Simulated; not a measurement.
# C2H8O2Si: Born-Oppenheimer dynamics

Aim: follow C2H8O2Si for 50 steps with a Nosé-Hoover thermostat (1500 K) and see how far bonds stretch and how energy moves between motion and potential.

The runs use an electronic-structure code, Gaussian basis; revPBE/6-31G* with D4 dispersion.

## 1. The geometry

The geometry comes from an earlier relaxation with PBE0-D4 in a triple-zeta def2 set; it is a stationary point, not always the lowest conformer.

13 atoms, charge 0, spin multiplicity 1.

Atoms are counted from 1 here; the program's logs count them from 0.

Bond lengths: C1–O2 1.404 Å, C1–H6 1.099 Å, C1–H7 1.098 Å, C1–H8 1.090 Å, O2–C3 1.422 Å, C3–Si4 1.898 Å, C3–H9 1.094 Å, C3–H10 1.100 Å, Si4–O5 1.647 Å, Si4–H11 1.490 Å, Si4–H12 1.486 Å, O5–H13 0.962 Å. Angles: O2–C1–H6 112.2°, O2–C1–H7 111.2°, O2–C1–H8 107.4°, H6–C1–H7 108.2°, H6–C1–H8 108.8°, H7–C1–H8 109.0°, C1–O2–C3 112.8°, O2–C3–Si4 110.5°, O2–C3–H9 106.1°, O2–C3–H10 110.9°, Si4–C3–H9 108.6°, Si4–C3–H10 113.4°, H9–C3–H10 106.9°, C3–Si4–O5 106.1°, C3–Si4–H11 112.1°, C3–Si4–H12 110.4°, O5–Si4–H11 110.5°, O5–Si4–H12 109.7° and more.

## 2. Dynamics

Contents of in.yaml:

```yaml
crystal:
  periodic: [false, false, false]
  atoms:
    - {symbol: C, position_ang: [-1.275265, -0.830192, 0.931712]}
    - {symbol: O, position_ang: [-0.325472, 0.167143, 1.202808]}
    - {symbol: C, position_ang: [0.913849, -0.059254, 0.542659]}
    - {symbol: Si, position_ang: [0.809645, 0.481835, -1.274023]}
    - {symbol: O, position_ang: [-0.115535, 1.844803, -1.291679]}
    - {symbol: H, position_ang: [-1.511156, -0.899471, -0.139137]}
    - {symbol: H, position_ang: [-0.923803, -1.814493, 1.269239]}
    - {symbol: H, position_ang: [-2.183642, -0.571697, 1.476183]}
    - {symbol: H, position_ang: [1.649477, 0.570123, 1.052959]}
    - {symbol: H, position_ang: [1.242307, -1.100881, 0.669821]}
    - {symbol: H, position_ang: [0.204609, -0.569819, -2.138374]}
    - {symbol: H, position_ang: [2.164578, 0.788253, -1.801070]}
    - {symbol: H, position_ang: [-0.628992, 1.958850, -0.486497]}
basis:
  gaussian: {orbitals: "6-31G*"}
hamiltonian: {xc: {name: revPBE}, dispersion: d4}
md: {timestep: 1 fs, n_steps: 50, ensemble: nvt_nose_hoover, temperature: 1500, initial_velocities: maxwell_boltzmann, seed: 68}
```

Started as:

```
dft run in.yaml --threads 4 --pin off --events-out ev --progress --plain --max-ram 10444MiB
```

Standard output:

```text
Functional definition: revPBE
  name "revPBE"
  cite "Zhang & Yang, Phys. Rev. Lett. 80, 890 (1998) doi:10.1103/PhysRevLett.80.890"
  cite "Perdew, Burke & Ernzerhof, Phys. Rev. Lett. 77, 3865 (1996) doi:10.1103/PhysRevLett.77.3865"
  parameter kappa = 1.245
  parameter beta = 0.06672455060314922
  exchange = pbe_x(kappa = kappa, mu = beta*pi^2/3)
  correlation = pbe_c(beta = beta)
1170 factors; their error is unknown
mean field evaluation 1: about -14162.5206 eV, gradient 6.9e1 eV
mean field evaluation 2: about -14138.9043 eV, gradient 1.3e2 eV
mean field evaluation 4: about -14171.8713 eV, gradient 7.6e0 eV
mean field evaluation 8: about -14171.9964 eV, gradient 2.0e-1 eV
mean field evaluation 16: about -14171.9115 eV, gradient 1.2e-4 eV
mean field -14171.91146161 eV, -520.8081401475 hartree, gradient 2.7e-5 eV, S^2 0.000000; 0 other end points of the search recorded, 0 dependent functions left out
the calculation of the forces begins
reference -14171.91150048 eV, -520.8081415760 hartree; 25, 25 occupied and 70, 70 virtual orbitals, 1170 factors
md step     0: t =     0.00 fs  T =  1500.0 K  F+E_penalty+E_count = -14172.72716535 eV  E_kin = 2.132790 eV  conserved = -14170.59437537 eV  (28 SCF iters)
these checks for a lower state are left out or cut short: starts, cluster_reference, orbital_swaps, neighbouring_geometries, increment
1170 factors; their error is unknown
mean field -14171.73087357 eV, -520.8015036596 hartree, gradient 2.3e-5 eV, S^2 0.000000; 0 other end points of the search recorded, 0 dependent functions left out
the calculation of the forces begins
reference -14171.73091244 eV, -520.8015050881 hartree; 25, 25 occupied and 70, 70 virtual orbitals, 1170 factors
md step     1: t =     1.00 fs  T =  1382.2 K  F+E_penalty+E_count = -14172.54782962 eV  E_kin = 1.965351 eV  conserved = -14170.58248296 eV  (27 SCF iters, 5 dispersion substeps)
these checks for a lower state are left out or cut short: starts, cluster_reference, orbital_swaps, neighbouring_geometries, increment
1170 factors; their error is unknown
mean field evaluation 32: about -14171.3378 eV, gradient 2.6e-5 eV
mean field -14171.33783413 eV, -520.7870597264 hartree, gradient 2.6e-5 eV, S^2 0.000000; 0 other end points of the search recorded, 0 dependent functions left out
the calculation of the forces begins
reference -14171.33787299 eV, -520.7870611545 hartree; 25, 25 occupied and 70, 70 virtual orbitals, 1170 factors
md step     2: t =     2.00 fs  T =  1121.4 K  F+E_penalty+E_count = -14172.15600240 eV  E_kin = 1.594457 eV  conserved = -14170.56158340 eV  (29 SCF iters, 5 dispersion substeps)
[... from here on, the SCF cycles and remarks between the steps are left out ...]
md step     3: t =     3.00 fs  T =   909.2 K  F+E_penalty+E_count = -14171.85100465 eV  E_kin = 1.292715 eV  conserved = -14170.55842547 eV  (30 SCF iters, 5 dispersion substeps)
md step     4: t =     4.00 fs  T =   798.1 K  F+E_penalty+E_count = -14171.69860526 eV  E_kin = 1.134830 eV  conserved = -14170.56408826 eV  (30 SCF iters, 5 dispersion substeps)
md step     5: t =     5.00 fs  T =   742.1 K  F+E_penalty+E_count = -14171.62019014 eV  E_kin = 1.055131 eV  conserved = -14170.56563368 eV  (31 SCF iters, 5 dispersion substeps)
md step     6: t =     6.00 fs  T =   708.6 K  F+E_penalty+E_count = -14171.57502745 eV  E_kin = 1.007508 eV  conserved = -14170.56844362 eV  (31 SCF iters, 5 dispersion substeps)
md step     7: t =     7.00 fs  T =   664.7 K  F+E_penalty+E_count = -14171.51659288 eV  E_kin = 0.945157 eV  conserved = -14170.57279530 eV  (31 SCF iters, 5 dispersion substeps)
md step     8: t =     8.00 fs  T =   596.9 K  F+E_penalty+E_count = -14171.40998458 eV  E_kin = 0.848726 eV  conserved = -14170.56311740 eV  (31 SCF iters, 5 dispersion substeps)
md step     9: t =     9.00 fs  T =   616.1 K  F+E_penalty+E_count = -14171.42244063 eV  E_kin = 0.876025 eV  conserved = -14170.54886026 eV  (31 SCF iters, 5 dispersion substeps)
md step    10: t =    10.00 fs  T =   814.4 K  F+E_penalty+E_count = -14171.72561651 eV  E_kin = 1.158001 eV  conserved = -14170.57087065 eV  (31 SCF iters, 5 dispersion substeps)
md step    11: t =    11.00 fs  T =  1014.7 K  F+E_penalty+E_count = -14172.02697344 eV  E_kin = 1.442745 eV  conserved = -14170.58863801 eV  (31 SCF iters, 5 dispersion substeps)
md step    12: t =    12.00 fs  T =  1042.1 K  F+E_penalty+E_count = -14172.05549694 eV  E_kin = 1.481701 eV  conserved = -14170.57960048 eV  (31 SCF iters, 5 dispersion substeps)
md step    13: t =    13.00 fs  T =   951.9 K  F+E_penalty+E_count = -14171.91298403 eV  E_kin = 1.353470 eV  conserved = -14170.56676142 eV  (31 SCF iters, 5 dispersion substeps)
md step    14: t =    14.00 fs  T =   869.1 K  F+E_penalty+E_count = -14171.78980647 eV  E_kin = 1.235799 eV  conserved = -14170.56266883 eV  (31 SCF iters, 5 dispersion substeps)
md step    15: t =    15.00 fs  T =   838.9 K  F+E_penalty+E_count = -14171.74965357 eV  E_kin = 1.192800 eV  conserved = -14170.56694359 eV  (30 SCF iters, 5 dispersion substeps)
md step    16: t =    16.00 fs  T =   825.2 K  F+E_penalty+E_count = -14171.73115892 eV  E_kin = 1.173357 eV  conserved = -14170.56939143 eV  (30 SCF iters, 5 dispersion substeps)
md step    17: t =    17.00 fs  T =   798.8 K  F+E_penalty+E_count = -14171.68951631 eV  E_kin = 1.135770 eV  conserved = -14170.56690505 eV  (31 SCF iters, 5 dispersion substeps)
md step    18: t =    18.00 fs  T =   772.6 K  F+E_penalty+E_count = -14171.64936461 eV  E_kin = 1.098477 eV  conserved = -14170.56567095 eV  (30 SCF iters, 5 dispersion substeps)
md step    19: t =    19.00 fs  T =   754.2 K  F+E_penalty+E_count = -14171.62494152 eV  E_kin = 1.072391 eV  conserved = -14170.56902085 eV  (31 SCF iters, 5 dispersion substeps)
md step    20: t =    20.00 fs  T =   729.1 K  F+E_penalty+E_count = -14171.58558748 eV  E_kin = 1.036628 eV  conserved = -14170.56717692 eV  (31 SCF iters, 5 dispersion substeps)
md step    21: t =    21.00 fs  T =   732.2 K  F+E_penalty+E_count = -14171.58028810 eV  E_kin = 1.041122 eV  conserved = -14170.55921515 eV  (30 SCF iters, 5 dispersion substeps)
md step    22: t =    22.00 fs  T =   816.3 K  F+E_penalty+E_count = -14171.70769047 eV  E_kin = 1.160675 eV  conserved = -14170.56912084 eV  (30 SCF iters, 5 dispersion substeps)
md step    23: t =    23.00 fs  T =   902.5 K  F+E_penalty+E_count = -14171.83881775 eV  E_kin = 1.283195 eV  conserved = -14170.58012770 eV  (30 SCF iters, 5 dispersion substeps)
md step    24: t =    24.00 fs  T =   888.7 K  F+E_penalty+E_count = -14171.81258694 eV  E_kin = 1.263609 eV  conserved = -14170.57608969 eV  (31 SCF iters, 5 dispersion substeps)
md step    25: t =    25.00 fs  T =   796.7 K  F+E_penalty+E_count = -14171.67014277 eV  E_kin = 1.132854 eV  conserved = -14170.56695740 eV  (31 SCF iters, 5 dispersion substeps)
md step    26: t =    26.00 fs  T =   704.9 K  F+E_penalty+E_count = -14171.53402115 eV  E_kin = 1.002209 eV  conserved = -14170.56386342 eV  (31 SCF iters, 5 dispersion substeps)
md step    27: t =    27.00 fs  T =   655.8 K  F+E_penalty+E_count = -14171.45955546 eV  E_kin = 0.932513 eV  conserved = -14170.56136125 eV  (31 SCF iters, 5 dispersion substeps)
md step    28: t =    28.00 fs  T =   673.7 K  F+E_penalty+E_count = -14171.48151587 eV  E_kin = 0.957864 eV  conserved = -14170.56029721 eV  (31 SCF iters, 5 dispersion substeps)
md step    29: t =    29.00 fs  T =   758.8 K  F+E_penalty+E_count = -14171.60537046 eV  E_kin = 1.078838 eV  conserved = -14170.56580269 eV  (31 SCF iters, 5 dispersion substeps)
md step    30: t =    30.00 fs  T =   854.9 K  F+E_penalty+E_count = -14171.74717544 eV  E_kin = 1.215548 eV  conserved = -14170.57397655 eV  (31 SCF iters, 5 dispersion substeps)
md step    31: t =    31.00 fs  T =   888.1 K  F+E_penalty+E_count = -14171.79315546 eV  E_kin = 1.262736 eV  conserved = -14170.57620820 eV  (31 SCF iters, 5 dispersion substeps)
md step    32: t =    32.00 fs  T =   860.8 K  F+E_penalty+E_count = -14171.73868291 eV  E_kin = 1.223883 eV  conserved = -14170.56415069 eV  (30 SCF iters, 5 dispersion substeps)
md step    33: t =    33.00 fs  T =   881.0 K  F+E_penalty+E_count = -14171.76064550 eV  E_kin = 1.252617 eV  conserved = -14170.56104188 eV  (30 SCF iters, 5 dispersion substeps)
md step    34: t =    34.00 fs  T =   974.2 K  F+E_penalty+E_count = -14171.90343507 eV  E_kin = 1.385241 eV  conserved = -14170.57522714 eV  (30 SCF iters, 5 dispersion substeps)
md step    35: t =    35.00 fs  T =  1019.7 K  F+E_penalty+E_count = -14171.97050496 eV  E_kin = 1.449901 eV  conserved = -14170.58206948 eV  (30 SCF iters, 5 dispersion substeps)
md step    36: t =    36.00 fs  T =   948.1 K  F+E_penalty+E_count = -14171.85470221 eV  E_kin = 1.348075 eV  conserved = -14170.57256973 eV  (30 SCF iters, 5 dispersion substeps)
md step    37: t =    37.00 fs  T =   831.1 K  F+E_penalty+E_count = -14171.67510464 eV  E_kin = 1.181741 eV  conserved = -14170.56345785 eV  (29 SCF iters, 5 dispersion substeps)
md step    38: t =    38.00 fs  T =   749.2 K  F+E_penalty+E_count = -14171.55555408 eV  E_kin = 1.065301 eV  conserved = -14170.56414464 eV  (29 SCF iters, 5 dispersion substeps)
md step    39: t =    39.00 fs  T =   711.4 K  F+E_penalty+E_count = -14171.49583690 eV  E_kin = 1.011462 eV  conserved = -14170.56189003 eV  (30 SCF iters, 5 dispersion substeps)
md step    40: t =    40.00 fs  T =   732.0 K  F+E_penalty+E_count = -14171.51888926 eV  E_kin = 1.040804 eV  conserved = -14170.55929964 eV  (30 SCF iters, 5 dispersion substeps)
md step    41: t =    41.00 fs  T =   825.5 K  F+E_penalty+E_count = -14171.65254429 eV  E_kin = 1.173769 eV  conserved = -14170.56410576 eV  (31 SCF iters, 5 dispersion substeps)
md step    42: t =    42.00 fs  T =   941.0 K  F+E_penalty+E_count = -14171.82271453 eV  E_kin = 1.337973 eV  conserved = -14170.57486528 eV  (30 SCF iters, 5 dispersion substeps)
md step    43: t =    43.00 fs  T =   985.3 K  F+E_penalty+E_count = -14171.88288523 eV  E_kin = 1.400957 eV  conserved = -14170.57739666 eV  (29 SCF iters, 5 dispersion substeps)
md step    44: t =    44.00 fs  T =   957.2 K  F+E_penalty+E_count = -14171.82175261 eV  E_kin = 1.361066 eV  conserved = -14170.56165550 eV  (29 SCF iters, 5 dispersion substeps)
md step    45: t =    45.00 fs  T =   988.4 K  F+E_penalty+E_count = -14171.85719328 eV  E_kin = 1.405390 eV  conserved = -14170.55839511 eV  (30 SCF iters, 5 dispersion substeps)
md step    46: t =    46.00 fs  T =  1094.2 K  F+E_penalty+E_count = -14172.02389658 eV  E_kin = 1.555862 eV  conserved = -14170.58076217 eV  (30 SCF iters, 5 dispersion substeps)
md step    47: t =    47.00 fs  T =  1098.1 K  F+E_penalty+E_count = -14172.02646894 eV  E_kin = 1.561349 eV  conserved = -14170.58441012 eV  (30 SCF iters, 5 dispersion substeps)
md step    48: t =    48.00 fs  T =   949.2 K  F+E_penalty+E_count = -14171.79142590 eV  E_kin = 1.349600 eV  conserved = -14170.56734043 eV  (31 SCF iters, 5 dispersion substeps)
md step    49: t =    49.00 fs  T =   779.0 K  F+E_penalty+E_count = -14171.53526057 eV  E_kin = 1.107683 eV  conserved = -14170.55845034 eV  (31 SCF iters, 5 dispersion substeps)
these checks for a lower state are left out or cut short: starts, cluster_reference, orbital_swaps, neighbouring_geometries, increment
1170 factors; their error is unknown
mean field -14170.59194898 eV, -520.7596489526 hartree, gradient 1.2e-5 eV, S^2 0.000000; 0 other end points of the search recorded, 0 dependent functions left out
the calculation of the forces begins
reference -14170.59198822 eV, -520.7596503947 hartree; 25, 25 occupied and 70, 70 virtual orbitals, 1170 factors
1170 factors; their error is unknown
mean field evaluation 416: about -14170.6717 eV, gradient 2.6e0 eV
mean field -14170.59194898 eV, -520.7596489526 hartree, gradient 1.4e-5 eV, S^2 0.000000; 1 other end points of the search recorded, 0 dependent functions left out
the calculation of the forces begins
reference -14170.59198822 eV, -520.7596503947 hartree; 25, 25 occupied and 70, 70 virtual orbitals, 1170 factors
md step    50: t =    50.00 fs  T =   686.9 K  F+E_penalty+E_count = -14171.39766129 eV  E_kin = 0.976631 eV  conserved = -14170.55655798 eV  (29 SCF iters, 5 dispersion substeps)
Total energy: -14171.39770053 eV, -520.7892597763 hartree
Atom 0 at    -1.103146    -1.177054     1.067605 Å, force    -1.454110     1.104057     1.958428 eV/Å
Atom 1 at    -0.531926     0.128570     1.110077 Å, force     1.271995     1.399598    -0.999457 eV/Å
Atom 2 at     0.874779     0.122979     0.538903 Å, force    -1.571193    -0.491112     0.533005 eV/Å
Atom 3 at     0.630269     0.463572    -1.271484 Å, force     0.489498    -1.708352    -0.415441 eV/Å
Atom 4 at     0.295279     2.070225    -1.357395 Å, force    -1.820492     1.377801     1.069519 eV/Å
Atom 5 at    -1.228666    -1.688339     0.012123 Å, force     0.869979     0.479922     1.727160 eV/Å
Atom 6 at    -0.467079    -1.674529     1.992815 Å, force    -1.954515    -0.335923    -2.346191 eV/Å
Atom 7 at    -2.225293    -0.809195     1.364658 Å, force     2.097792    -1.728979    -0.191045 eV/Å
Atom 8 at     1.553812     0.929090     0.927739 Å, force    -0.768348    -0.311568     0.318262 eV/Å
Atom 9 at     1.255584    -0.855034     0.823514 Å, force     0.769407    -0.451906     0.009152 eV/Å
Atom 10 at    -0.323774    -0.497889    -2.042458 Å, force     0.359964     0.575151     0.529440 eV/Å
Atom 11 at     2.012953     0.231920    -1.687173 Å, force     0.658551     0.047245    -0.925011 eV/Å
Atom 12 at    -0.395337     2.229684    -0.618478 Å, force     1.051471     0.044064    -1.267821 eV/Å
Dipole moment:    -0.100850    -0.259522     0.213680 e Å
```

Wall time 47 s (4 threads of Arm Neoverse V2, shared host).

## 3. The trajectory

One row in 4; energies are counted from the first frame:

```
time (fs)  T (K)  potential (meV)  conserved (meV)  C1–H7 (Å)
      0.0   1500              0.0             0.00      1.098
      4.0    798           1028.6            30.29      1.244
      8.0    597           1317.2            31.26      1.023
     12.0   1042            671.7            14.78      1.150
     16.0    825            996.0            24.98      1.261
     20.0    729           1141.6            27.20      1.045
     24.0    889            914.6            18.29      1.142
     28.0    674           1245.6            34.08      1.227
     32.0    861            988.5            30.22      1.013
     36.0    948            872.5            21.81      1.174
     40.0    732           1208.3            35.07      1.231
     44.0    957            905.4            32.72      1.029
     48.0    949            935.7            27.04      1.177
```

Positions (Å) and forces (eV/Å) at 50.0 fs:

```xyz
13

C    -1.103   -1.177    1.068   -1.454    1.104    1.958
O    -0.532    0.129    1.110    1.272    1.400   -0.999
C     0.875    0.123    0.539   -1.571   -0.491    0.533
Si    0.630    0.464   -1.271    0.489   -1.708   -0.415
O     0.295    2.070   -1.357   -1.820    1.378    1.070
H    -1.229   -1.688    0.012    0.870    0.480    1.727
H    -0.467   -1.675    1.993   -1.955   -0.336   -2.346
H    -2.225   -0.809    1.365    2.098   -1.729   -0.191
H     1.554    0.929    0.928   -0.768   -0.312    0.318
H     1.256   -0.855    0.824    0.769   -0.452    0.009
H    -0.324   -0.498   -2.042    0.360    0.575    0.529
H     2.013    0.232   -1.687    0.659    0.047   -0.925
H    -0.395    2.230   -0.618    1.051    0.044   -1.268
```

## 4. Results

```
                              quantity                           value
                                length              50 steps of 1.0 fs
     temperature, first and last frame                     1500, 687 K
              temperature, second half  mean 859 K, from 656 to 1098 K
                swing of the potential                        1330 meV
largest change of the conserved energy                       45.51 meV
                        range of C1–H7                0.994 to 1.271 Å
```

**Reading.** From 1500 K at the start the temperature swings between 597 and 1500 K: with 13 atoms it has no steady value yet; starting near a minimum, about half of the kinetic energy flows into the potential. The conserved energy moves by 45.51 meV, 3.4 % of the potential's swing. C1–H7 swings most, by 0.28 Å; no bond breaks. A run of 50 fs gives no averages.
